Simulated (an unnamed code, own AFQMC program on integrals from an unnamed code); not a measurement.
# AlGe+ (singlet): quantum Monte Carlo beside coupled cluster, cc-pVTZ

How near does AFQMC come to the top of the ladder for AlGe+ (singlet)?

Method: cc-pVTZ, frozen cores; program: unnamed code, Gaussian basis, and an in-house AFQMC program on its integrals; all values are calculated.

To be run: PBE (unrestricted); r2SCAN (unrestricted); PBE0 (unrestricted); B3LYP (unrestricted); wB97M-V (unrestricted); B2PLYP (unrestricted); CCSD(T) on RHF; CCSDT(Q) on RHF; CCSD(T) on RHF; CCSD(T) on RHF; Phaseless AFQMC, CISD trial on RHF; Phaseless AFQMC, single-determinant trial on RHF; Free-projection AFQMC, CISD trial on RHF; UHF; CCSD(T) on UHF; CCSDT(Q) on UHF; Phaseless AFQMC, CISD trial on UHF; Phaseless AFQMC, single-determinant trial on UHF; Free-projection AFQMC, CISD trial on UHF.

## (1) The system

The geometry is a PBE0/def2-TZVP stationary point (not a proven minimum). No spin-orbit coupling is included. The filled d shell of Ge may be among the frozen orbitals whatever the setting's name suggests; the logs give the count.

2 atoms, charge 1, spin multiplicity 1.

Atoms are counted from 1 here; the program's logs count them from 0.

No contacts short enough for the rule that draws bonds.

## (2) PBE (unrestricted)

Contents of in.yaml:

```yaml
crystal:
  periodic: [false, false, false]
  atoms:
    - {symbol: Ge, position_ang: [0.000000, 0.000000, 0.000000]}
    - {symbol: Al, position_ang: [0.000000, 0.000000, 3.129900]}
basis:
  gaussian: {orbitals: cc-pVTZ}
total_charge: 1
magnetization: {spin_polarized: true, initial_magnetization: 0}
hamiltonian: {xc: {name: PBE}}
output: {orbitals: {seedname: orbitals}}
```

The run is started by

```bash
dft run in.yaml --threads 1 --pin off --events-out ev --progress --plain --max-ram 1843MiB
```

Output, shortened:

```text
Functional definition: PBE
  name "PBE"
  cite "Perdew, Burke & Ernzerhof, Phys. Rev. Lett. 77, 3865 (1996) doi:10.1103/PhysRevLett.77.3865"
  parent pbe
[...]
630 factors; their error is unknown
[...]
mean field -63094.65394220 eV, -2318.6857652835 hartree, gradient 3.7e-6 eV, S^2 0.911394; 18 other end points of the search recorded, 0 dependent functions left out
reference -63094.65397553 eV, -2318.6857665081 hartree; 22, 22 occupied and 55, 55 virtual orbitals, 630 factors
Total energy: -63094.65397553 eV, -2318.6857665081 hartree
```

Wall time 23 s (1 thread of Arm Neoverse V1, shared host).

From the report: ⟨S²⟩ of the determinant 0.911 (pure singlet: 0.00). The determinant is far from a pure spin state, so its energy mixes those of several spin states (harmless only where they are near-degenerate, as at dissociation).

## (3) r2SCAN (unrestricted)

Edit in.yaml of step 2 so:

```diff
@@ -9,3 +9,2 @@
 magnetization: {spin_polarized: true, initial_magnetization: 0}
-hamiltonian: {xc: {name: PBE}}
-output: {orbitals: {seedname: orbitals}}
+hamiltonian: {xc: {name: r2SCAN}}
```

The command is unchanged.

Output, shortened:

```text
Functional definition: r2SCAN
  name "r2SCAN"
  cite "Furness, Kaplan, Ning, Perdew & Sun, J. Phys. Chem. Lett. 11, 8208 (2020) doi:10.1021/acs.jpclett.0c02405"
  cite "Furness, Kaplan, Ning, Perdew & Sun, J. Phys. Chem. Lett. 11, 9248 (2020) doi:10.1021/acs.jpclett.0c03077"
  parent r2scan
[...]
630 factors; their error is unknown
[...]
mean field -63105.55943475 eV, -2319.0865347427 hartree, gradient 4.1e-6 eV, S^2 0.966696; 17 other end points of the search recorded, 0 dependent functions left out
reference -63105.55945004 eV, -2319.0865353045 hartree; 22, 22 occupied and 55, 55 virtual orbitals, 630 factors
Total energy: -63105.55945004 eV, -2319.0865353045 hartree
```

Run time: 69 s. Hardware: 1 thread of Arm Neoverse V1, shared host.

From the report: ⟨S²⟩ of the determinant 0.967 (pure singlet: 0.00). The determinant is far from a pure spin state, so its energy mixes those of several spin states (harmless only where they are near-degenerate, as at dissociation).

## (4) PBE0 (unrestricted)

Edit in.yaml of step 3 so:

```diff
@@ -9,2 +9,3 @@
 magnetization: {spin_polarized: true, initial_magnetization: 0}
-hamiltonian: {xc: {name: r2SCAN}}
+hamiltonian: {xc: {name: PBE0}}
+output: {orbitals: {seedname: orbitals}}
```

The command is unchanged.

Output, shortened:

```text
Functional definition: PBE0
  name "PBE0"
  cite "Adamo & Barone, J. Chem. Phys. 110, 6158 (1999) doi:10.1063/1.478522"
  cite "Perdew, Burke & Ernzerhof, Phys. Rev. Lett. 77, 3865 (1996) doi:10.1103/PhysRevLett.77.3865"
  parent pbe
[...]
507 factors; integrals over basis functions are off by at most 6.6e-4 eV
[...]
mean field -63096.58597833 eV, -2318.7567663014 hartree, gradient 3.8e-6 eV, S^2 0.913008; 9 other end points of the search recorded, 0 dependent functions left out
reference -63096.58600342 eV, -2318.7567672238 hartree; 22, 22 occupied and 55, 55 virtual orbitals, 507 factors
Total energy: -63096.58600342 eV, -2318.7567672238 hartree
```

Wall time 17 s (1 thread of Arm Neoverse V1, shared host).

From the report: ⟨S²⟩ of the determinant 0.913 (pure singlet: 0.00). The determinant is far from a pure spin state, so its energy mixes those of several spin states (harmless only where they are near-degenerate, as at dissociation).

## (5) B3LYP (unrestricted)

Edit in.yaml of step 4 so:

```diff
@@ -9,3 +9,2 @@
 magnetization: {spin_polarized: true, initial_magnetization: 0}
-hamiltonian: {xc: {name: PBE0}}
-output: {orbitals: {seedname: orbitals}}
+hamiltonian: {xc: {name: B3LYP}}
```

Launched as before.

Output, shortened:

```text
Functional definition: B3LYP
  name "B3LYP"
  cite "Stephens, Devlin, Chabalowski & Frisch, J. Phys. Chem. 98, 11623 (1994) doi:10.1021/j100096a001"
  cite "Becke, Phys. Rev. A 38, 3098 (1988) doi:10.1103/PhysRevA.38.3098"
  cite "Lee, Yang & Parr, Phys. Rev. B 37, 785 (1988) doi:10.1103/PhysRevB.37.785"
  cite "Vosko, Wilk & Nusair, Can. J. Phys. 58, 1200 (1980) doi:10.1139/p80-159"
[...]
507 factors; integrals over basis functions are off by at most 6.6e-4 eV
[...]
mean field -63108.81739076 eV, -2319.2062624178 hartree, gradient 6.7e-6 eV, S^2 0.894953; 16 other end points of the search recorded, 0 dependent functions left out
reference -63108.81758460 eV, -2319.2062695411 hartree; 22, 22 occupied and 55, 55 virtual orbitals, 507 factors
Total energy: -63108.81758460 eV, -2319.2062695411 hartree
```

Run time: 24 s. Hardware: 1 thread of Arm Neoverse V1, shared host.

From the report: ⟨S²⟩ of the determinant 0.895 (pure singlet: 0.00). The determinant is far from a pure spin state, so its energy mixes those of several spin states (harmless only where they are near-degenerate, as at dissociation).

## (6) wB97M-V (unrestricted)

Edit in.yaml of step 5 so:

```diff
@@ -9,2 +9,3 @@
 magnetization: {spin_polarized: true, initial_magnetization: 0}
-hamiltonian: {xc: {name: B3LYP}}
+hamiltonian: {xc: {name: wB97M-V}}
+output: {orbitals: {seedname: orbitals}}
```

Same command.

Output, shortened:

```text
Functional definition: wB97M-V
  name "wB97M-V"
  cite "Mardirossian & Head-Gordon, J. Chem. Phys. 144, 214110 (2016) doi:10.1063/1.4952647"
  cite "Becke, J. Chem. Phys. 107, 8554 (1997) doi:10.1063/1.475007"
  cite "Vydrov & Van Voorhis, J. Chem. Phys. 133, 244103 (2010) doi:10.1063/1.3521275"
  # Of w^i u^j: cxij and so on, Table III.
[...]
  gx(w, u) = 1 - cx + cx01*u + cx10*w
[...]
507 factors; integrals over basis functions are off by at most 6.6e-4 eV
134 factors; integrals over basis functions are off by at most 1.1e-4 eV
[...]
mean field -63103.60675799 eV, -2319.0147751953 hartree, gradient 3.7e-6 eV, S^2 0.871914; 8 other end points of the search recorded, 0 dependent functions left out
reference -63103.60679478 eV, -2319.0147765473 hartree; 22, 22 occupied and 55, 55 virtual orbitals, 507 factors
Total energy: -63103.60679478 eV, -2319.0147765473 hartree
```

Run time: 39 s. Hardware: 1 thread of Arm Neoverse V1, shared host; peak memory 0.27 GiB.

From the report: ⟨S²⟩ of the determinant 0.872 (pure singlet: 0.00). The determinant is far from a pure spin state, so its energy mixes those of several spin states (harmless only where they are near-degenerate, as at dissociation).

## (7) B2PLYP (unrestricted)

Edit in.yaml of step 6 so:

```diff
@@ -9,3 +9,3 @@
 magnetization: {spin_polarized: true, initial_magnetization: 0}
-hamiltonian: {xc: {name: wB97M-V}}
-output: {orbitals: {seedname: orbitals}}
+hamiltonian: {xc: {name: B2PLYP}}
+correlation: {electrons: outside_noble_gas}
```

The command is unchanged.

Output, shortened:

```text
Functional definition: B2PLYP
  name "B2PLYP"
  cite "Grimme, J. Chem. Phys. 124, 034108 (2006) doi:10.1063/1.2148954"
  cite "Becke, Phys. Rev. A 38, 3098 (1988) doi:10.1103/PhysRevA.38.3098"
  cite "Lee, Yang & Parr, Phys. Rev. B 37, 785 (1988) doi:10.1103/PhysRevB.37.785"
[...]
507 factors; integrals over basis functions are off by at most 6.6e-4 eV
[...]
mean field -63091.81214347 eV, -2318.5813311063 hartree, gradient 9.2e-7 eV, S^2 1.029425; 9 other end points of the search recorded, 0 dependent functions left out
19 core orbitals not correlated: weight in the atoms' cores, before any rotation towards them, 1.000 or more for the frozen orbitals, at most 0.000 for the correlated occupied ones
reference -63091.81226578 eV, -2318.5813356012 hartree; 3, 3 occupied and 55, 55 virtual orbitals, 507 factors
second order -2.91459241 eV of doubles, -0.00000000 eV of singles
Total energy: -63092.59920573 eV, -2318.6102551110 hartree
```

Run time: 32 s. Hardware: 1 thread of Arm Neoverse V1, shared host.

From the report: ⟨S²⟩ of the determinant 1.029 (pure singlet: 0.00). The determinant is far from a pure spin state, so its energy mixes those of several spin states (harmless only where they are near-degenerate, as at dissociation).

## (8) CCSD(T) on RHF

Contents of in.yaml:

```yaml
crystal:
  periodic: [false, false, false]
  atoms:
    - {symbol: Ge, position_ang: [0.000000, 0.000000, 0.000000]}
    - {symbol: Al, position_ang: [0.000000, 0.000000, 3.129900]}
basis:
  gaussian: {orbitals: cc-pVTZ}
total_charge: 1
magnetization: {spin_polarized: false}
correlation: {method: ccsd_t, electrons: outside_noble_gas, hamiltonian_folder: ham}
```

Launched as before.

Output, shortened:

```text
Functional definition: HF
  name "HF"
  cite "Fock, Z. Phys. 61, 126 (1930) doi:10.1007/BF01340294"
  parent pbe
[...]
507 factors; integrals over basis functions are off by at most 6.6e-4 eV
[...]
mean field -63049.35227453 eV, -2317.0209597029 hartree, gradient 2.9e-6 eV, S^2 0.000000; 13 other end points of the search recorded, 0 dependent functions left out; unrestricted orbitals would lower it
[...]
reference -63049.35227453 eV, -2317.0209597029 hartree; 3, 3 occupied and 55, 55 virtual orbitals, 507 factors
second order -2.70648047 eV of doubles, -0.00000000 eV of singles
cycle   1  -3.59890947 eV  change   -3.0e-4 eV  update   2.8e-3
[...]
cycle   9  -3.60078379 eV  change    2.0e-6 eV  update   3.9e-6
perturbative correction -0.11557718 eV, -0.0042473830 hartree
Total energy: -63053.06863549 eV, -2317.1575334494 hartree
```

Wall time 5.5 s (1 thread of Arm Neoverse V1, shared host).

From the report: correlation -3.7164 eV; T1 0.014; largest double amplitude 0.12.

This run also writes the integrals to the folder ham.

## (9) CCSDT(Q) on RHF

Edit in.yaml of step 8 so:

```diff
@@ -9,2 +9,2 @@
 magnetization: {spin_polarized: false}
-correlation: {method: ccsd_t, electrons: outside_noble_gas, hamiltonian_folder: ham}
+correlation: {method: ccsdt_q, electrons: outside_noble_gas}
```

The command is unchanged.

Output, shortened:

```text
Functional definition: HF
  name "HF"
  cite "Fock, Z. Phys. 61, 126 (1930) doi:10.1007/BF01340294"
  parent pbe
[...]
822 factors; integrals over basis functions are off by at most 1.9e-7 eV
[...]
mean field -63049.35227313 eV, -2317.0209596516 hartree, gradient 1.5e-6 eV, S^2 0.000000; 12 other end points of the search recorded, 0 dependent functions left out; unrestricted orbitals would lower it
[...]
reference -63049.35227313 eV, -2317.0209596516 hartree; 3, 3 occupied and 55, 55 virtual orbitals, 822 factors
second order -2.70649824 eV of doubles, -0.00000000 eV of singles
cycle   1  -3.25239558 eV  change   -5.5e-1 eV  update   8.9e-2
[...]
cycle  21  -3.74566290 eV  change   -4.4e-7 eV  update   7.0e-7
perturbative correction -0.01272159 eV, -0.0004675097 hartree
Total energy: -63053.11065762 eV, -2317.1590777340 hartree
```

It took 15 s on 1 thread of Arm Neoverse V1, shared host.

From the report: correlation -3.7584 eV; T1 0.015; largest double amplitude 0.16.

## (10) CCSD(T) on RHF

Contents of in.yaml:

```yaml
crystal:
  periodic: [false, false, false]
  atoms:
    - {symbol: Ge, position_ang: [0.000000, 0.000000, 0.000000]}
    - {symbol: Al, position_ang: [0.000000, 0.000000, 3.129900]}
basis:
  gaussian: {orbitals: def2-TZVPP}
total_charge: 1
magnetization: {spin_polarized: false}
correlation: {method: ccsd_t, electrons: outside_noble_gas}
```

The command is unchanged.

Output, shortened:

```text
Functional definition: HF
  name "HF"
  cite "Fock, Z. Phys. 61, 126 (1930) doi:10.1007/BF01340294"
  parent pbe
[...]
582 factors; integrals over basis functions are off by at most 7.5e-4 eV
[...]
mean field -63048.16056426 eV, -2316.9771651585 hartree, gradient 1.2e-6 eV, S^2 0.000000; 12 other end points of the search recorded, 0 dependent functions left out; unrestricted orbitals would lower it
[...]
reference -63048.16056426 eV, -2316.9771651585 hartree; 3, 3 occupied and 68, 68 virtual orbitals, 582 factors
second order -2.69471130 eV of doubles, -0.00000000 eV of singles
cycle   1  -3.57912987 eV  change   -2.3e-4 eV  update   2.7e-3
[...]
cycle   9  -3.58089777 eV  change    1.5e-6 eV  update   3.9e-6
perturbative correction -0.11422373 eV, -0.0041976447 hartree
Total energy: -63051.85568576 eV, -2317.1129583690 hartree
```

Wall time 7.5 s (1 thread of Arm Neoverse V1, shared host).

From the report: correlation -3.6951 eV; T1 0.014; largest double amplitude 0.12.

## (11) CCSD(T) on RHF

Edit in.yaml of step 10 so:

```diff
@@ -6,3 +6,3 @@
 basis:
-  gaussian: {orbitals: def2-TZVPP}
+  gaussian: {orbitals: "def2-QZVPP.json"}
 total_charge: 1
```

The command is unchanged.

Output, shortened:

```text
Functional definition: HF
  name "HF"
  cite "Fock, Z. Phys. 61, 126 (1930) doi:10.1007/BF01340294"
  parent pbe
[...]
1024 factors; integrals over basis functions are off by at most 8.8e-4 eV
[...]
mean field -63049.45906017 eV, -2317.0248840029 hartree, gradient 1.2e-6 eV, S^2 0.000000; 12 other end points of the search recorded, 0 dependent functions left out; unrestricted orbitals would lower it
[...]
reference -63049.45906017 eV, -2317.0248840029 hartree; 3, 3 occupied and 137, 137 virtual orbitals, 1024 factors
second order -2.90328830 eV of doubles, -0.00000000 eV of singles
cycle   1  -3.72296343 eV  change   -1.2e-4 eV  update   3.0e-3
[...]
cycle   9  -3.72483977 eV  change    1.2e-6 eV  update   2.2e-6
perturbative correction -0.12713128 eV, -0.0046719884 hartree
Total energy: -63053.31103122 eV, -2317.1664413280 hartree
```

It took 40 s on 1 thread of Arm Neoverse V1, shared host; peak memory 0.95 GiB.

From the report: correlation -3.8520 eV; T1 0.014; largest double amplitude 0.11.

## (12) Phaseless AFQMC, CISD trial on RHF

It reads the integrals that the CCSD(T) run on this determinant wrote.

The run is started by

```bash
afqmc ham --method phaseless --trial cisd --walkers 60 --populations 1 --least-time 40 --time-step 0.005 --steps-per-block 50 --equilibration-blocks 28 --max-blocks 300 --target-error 0.00029 --factor-cut 1e-05 --seed 1008 --release-times 0.24,0.51,0.99,1.62,2.4 --release-step 0.03 --release-every 4 --taylor-order 6
```

Output:

```text
orbitals 58  electrons 3 3  factors 427 of 507
reference energy -2317.02095970 Eh
CCSD correlation -0.13232635 Eh in 15 cycles, weight of the determinant in the CISD state 0.8448
energy of the start -2317.153286 Eh
 block  time / (1/Eh)  mean weight  energy / Eh
     1     0.250  0.9995  -2317.152086
     2     0.500  0.9993  -2317.151979
     3     0.750  0.9999  -2317.152571
     4     1.000  1.0019  -2317.153304
     5     1.250  0.9990  -2317.153266
     6     1.500  0.9991  -2317.154260
     7     1.750  0.9995  -2317.155239
     8     2.000  1.0003  -2317.155297
     9     2.250  0.9983  -2317.156043
    10     2.500  1.0003  -2317.156748
    17     4.250  0.9989  -2317.160847
    25     6.250  1.0012  -2317.161749
    33     8.250  1.0010  -2317.159572
    41    10.250  1.0015  -2317.161452
    49    12.250  1.0018  -2317.156360
    57    14.250  1.0020  -2317.162148
    65    16.250  1.0012  -2317.159080
    73    18.250  0.9985  -2317.156803
    81    20.250  1.0020  -2317.156037
    89    22.250  1.0000  -2317.158729
    97    24.250  1.0001  -2317.157880
   105    26.250  0.9999  -2317.157229
   113    28.250  1.0008  -2317.159332
   121    30.250  1.0013  -2317.156423
   129    32.250  1.0000  -2317.152469
   137    34.250  1.0052  -2317.154606
   145    36.250  0.9972  -2317.158708
   153    38.250  1.0014  -2317.160212
   161    40.250  1.0007  -2317.159228
   169    42.250  0.9984  -2317.157877
   177    44.250  1.0016  -2317.154000
   185    46.250  0.9993  -2317.150516
   193    48.250  1.0009  -2317.153871
   201    50.250  1.0018  -2317.158347
   209    52.250  0.9986  -2317.160159
   217    54.250  0.9971  -2317.161895
   225    56.250  1.0001  -2317.164626
   233    58.250  1.0005  -2317.158010
   241    60.250  1.0025  -2317.159784
   249    62.250  0.9990  -2317.158785
   257    64.250  1.0008  -2317.157258
   265    66.250  0.9990  -2317.162009
   273    68.250  0.9982  -2317.168800
   281    70.250  1.0009  -2317.158773
   289    72.250  1.0000  -2317.157064
   297    74.250  1.0003  -2317.159012
   305    76.250  1.0032  -2317.161920
   313    78.250  0.9995  -2317.155083
   321    80.250  0.9993  -2317.156411
blocks merged  error / Eh  count
     1  0.000265  300
     2  0.000326  150
     4  0.000401  75
     8  0.000519  37
    16  0.000607  18
    32  0.000592  9
released: time / (1/Eh)  energy / Eh  error  mean overlap
  0.24  -2317.158600  0.000749  1.0000
  0.51  -2317.159103  0.000753  0.9979
  0.99  -2317.159469  0.000915  0.9960
  1.62  -2317.157620  0.000596  1.0292
  2.40  -2317.159073  0.001093  1.0427
energy -2317.158880 +/- 0.000607 Eh
```

Energy -63053.1053 ± 0.0165 eV. Caveats: constraint bias not in the error; error above the target.

## (13) Phaseless AFQMC, single-determinant trial on RHF

It reads the integrals that the CCSD(T) run on this determinant wrote.

The run is started by

```bash
afqmc ham --method phaseless --trial hf --walkers 120 --populations 1 --least-time 40 --time-step 0.005 --steps-per-block 20 --equilibration-blocks 112 --max-blocks 600 --target-error 0.00087 --factor-cut 1e-05 --seed 435 --taylor-order 6
```

Output:

```text
orbitals 58  electrons 3 3  factors 427 of 507
reference energy -2317.02095970 Eh
CCSD correlation -0.13232635 Eh in 15 cycles, weight of the determinant in the CISD state 0.8448
energy of the start -2317.020960 Eh
 block  time / (1/Eh)  mean weight  energy / Eh
     1     0.100  1.0005  -2317.035541
     2     0.200  1.0005  -2317.047791
     3     0.300  1.0002  -2317.057125
     4     0.400  0.9997  -2317.068112
     5     0.500  1.0001  -2317.077828
     6     0.600  0.9999  -2317.086330
     7     0.700  1.0003  -2317.091792
     8     0.800  1.0003  -2317.097533
     9     0.900  0.9998  -2317.101434
    10     1.000  1.0004  -2317.105879
    18     1.800  1.0001  -2317.137718
    35     3.500  0.9997  -2317.132610
    52     5.200  1.0009  -2317.145911
    69     6.900  1.0005  -2317.175400
    86     8.600  1.0011  -2317.145514
   103    10.300  1.0002  -2317.151591
   120    12.000  1.0003  -2317.162252
   137    13.700  0.9986  -2317.152611
   154    15.400  1.0013  -2317.153575
   171    17.100  1.0003  -2317.162943
   188    18.800  1.0008  -2317.146636
   205    20.500  1.0002  -2317.140734
   222    22.200  1.0009  -2317.166148
   239    23.900  0.9986  -2317.163287
   256    25.600  0.9992  -2317.162498
   273    27.300  0.9986  -2317.186131
   290    29.000  1.0007  -2317.154559
   307    30.700  0.9994  -2317.148079
   324    32.400  1.0006  -2317.148725
   341    34.100  1.0022  -2317.151992
   358    35.800  0.9996  -2317.146995
   375    37.500  1.0011  -2317.165896
   392    39.200  1.0017  -2317.182734
   409    40.900  1.0003  -2317.170710
   426    42.600  1.0001  -2317.184596
   443    44.300  0.9988  -2317.152321
   460    46.000  0.9995  -2317.161183
   477    47.700  0.9997  -2317.146946
   494    49.400  0.9996  -2317.142300
   511    51.100  1.0002  -2317.154830
   528    52.800  1.0023  -2317.197352
   545    54.500  0.9991  -2317.144610
   562    56.200  1.0002  -2317.149380
   579    57.900  0.9992  -2317.174770
   596    59.600  1.0003  -2317.161838
   613    61.300  0.9997  -2317.155235
   630    63.000  1.0010  -2317.153862
   647    64.700  0.9994  -2317.165025
   664    66.400  0.9992  -2317.152124
   681    68.100  1.0003  -2317.156360
   698    69.800  1.0012  -2317.163349
blocks merged  error / Eh  count
     1  0.000599  600
     2  0.000775  300
     4  0.001002  150
     8  0.001283  75
    16  0.001631  37
    32  0.001552  18
    64  0.001421  9
energy -2317.157613 +/- 0.001631 Eh
```

Energy -63053.0708 ± 0.0444 eV. Caveats: constraint bias not in the error; error above the target.

## (14) Free-projection AFQMC, CISD trial on RHF

It reads the integrals that the CCSD(T) run on this determinant wrote.

The run is started by

```bash
afqmc ham --method free --trial cisd --walkers 60 --time-step 0.03 --max-blocks 80 --target-error 0.00029 --factor-cut 1e-05 --seed 6 --times 0,0.3,0.6,1.2,1.8,2.4,3.6,4.8,6 --taylor-order 8
```

Output:

```text
orbitals 58  electrons 3 3  factors 427 of 507
reference energy -2317.02095970 Eh
CCSD correlation -0.13232635 Eh in 15 cycles, weight of the determinant in the CISD state 0.8448
repeat  energy at the last time / Eh  error
    10  -2317.158312  0.001323
    20  -2317.159029  0.000838
    30  -2317.159095  0.000677
    40  -2317.159694  0.000714
    50  -2317.159877  0.000647
    60  -2317.159840  0.000565
    70  -2317.159775  0.000549
    80  -2317.159701  0.000492
time / (1/Eh)  energy / Eh  error  mean overlap
  0.00  -2317.153352  0.000168  1.1841
  0.30  -2317.155466  0.000171  1.1820
  0.60  -2317.156580  0.000160  1.1864
  1.20  -2317.157707  0.000166  1.1789
  1.80  -2317.158166  0.000186  1.1745
  2.40  -2317.158427  0.000229  1.1889
  3.60  -2317.158670  0.000257  1.1922
  4.80  -2317.159109  0.000328  1.1876
  6.00  -2317.159701  0.000492  1.1605
energy -2317.159701 +/- 0.000492 Eh
```

Energy -63053.1276 ± 0.0134 eV. Caveats: remainder of the start not in the error; error above the target.

(Continued in part 2 of 2.)
